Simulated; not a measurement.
Input of a run:

The input input.yaml:

```yaml
crystal:
  lattice:
    - [1.77062086, 1.0222684302, 7.1080330971]
    - [-1.77062086, 1.0222684302, 7.1080330971]
    - [0.0, -2.0445368603, 7.1080330971]
  atoms:
    - { symbol: Au, position: [0.0, 0.0, 0.0] }
    - { symbol: Cr, position: [0.5, 0.5, 0.5], spin: 4.5 }
    - { symbol: S, position: [0.10768154, 0.10768154, 0.10768154] }
    - { symbol: S, position: [0.89231846, 0.89231846, 0.89231846] }
hamiltonian:
  xc: pbesol
  pseudopotentials: { kind: paw }
magnetization:
  spin_polarized: true
kpoints:
  mp_grid: { grid: [9, 9, 9] }
scf:
  occupations: { method: fermi_dirac, width: 0.05 }
output:
  forces: true
  stress: true
  eigenvalues: true
  write_density: true
  write_potential: true
  elf: true
  volumetric_format: npy
```

Potentials or basis: built-in PAW.

The run is started by

```bash
$ dft run input.yaml --threads 2 --pin off --max-ram 5632MiB --backend cpu --events-out ev --progress --plain --runs-dir out
```

(1) Estimate the net moment.

(2) Estimate the band gap on the k mesh.

(3) What does it give for the site moments?

## Answers

(1) 3.00 μB per cell.

(2) 0.53 eV, indirect (least direct gap 1.09 eV).

(3) Au -0.00; Cr +2.65; S -0.04 μB.

Caveat: odd divisions of the mesh miss points on the zone boundary, where band edges often lie, so the gap on the mesh can be too wide; spin-orbit coupling is left out, which moves the levels of the heavy elements; a cell with one magnetic atom can't hold antiferromagnetic order, which such compounds often take.
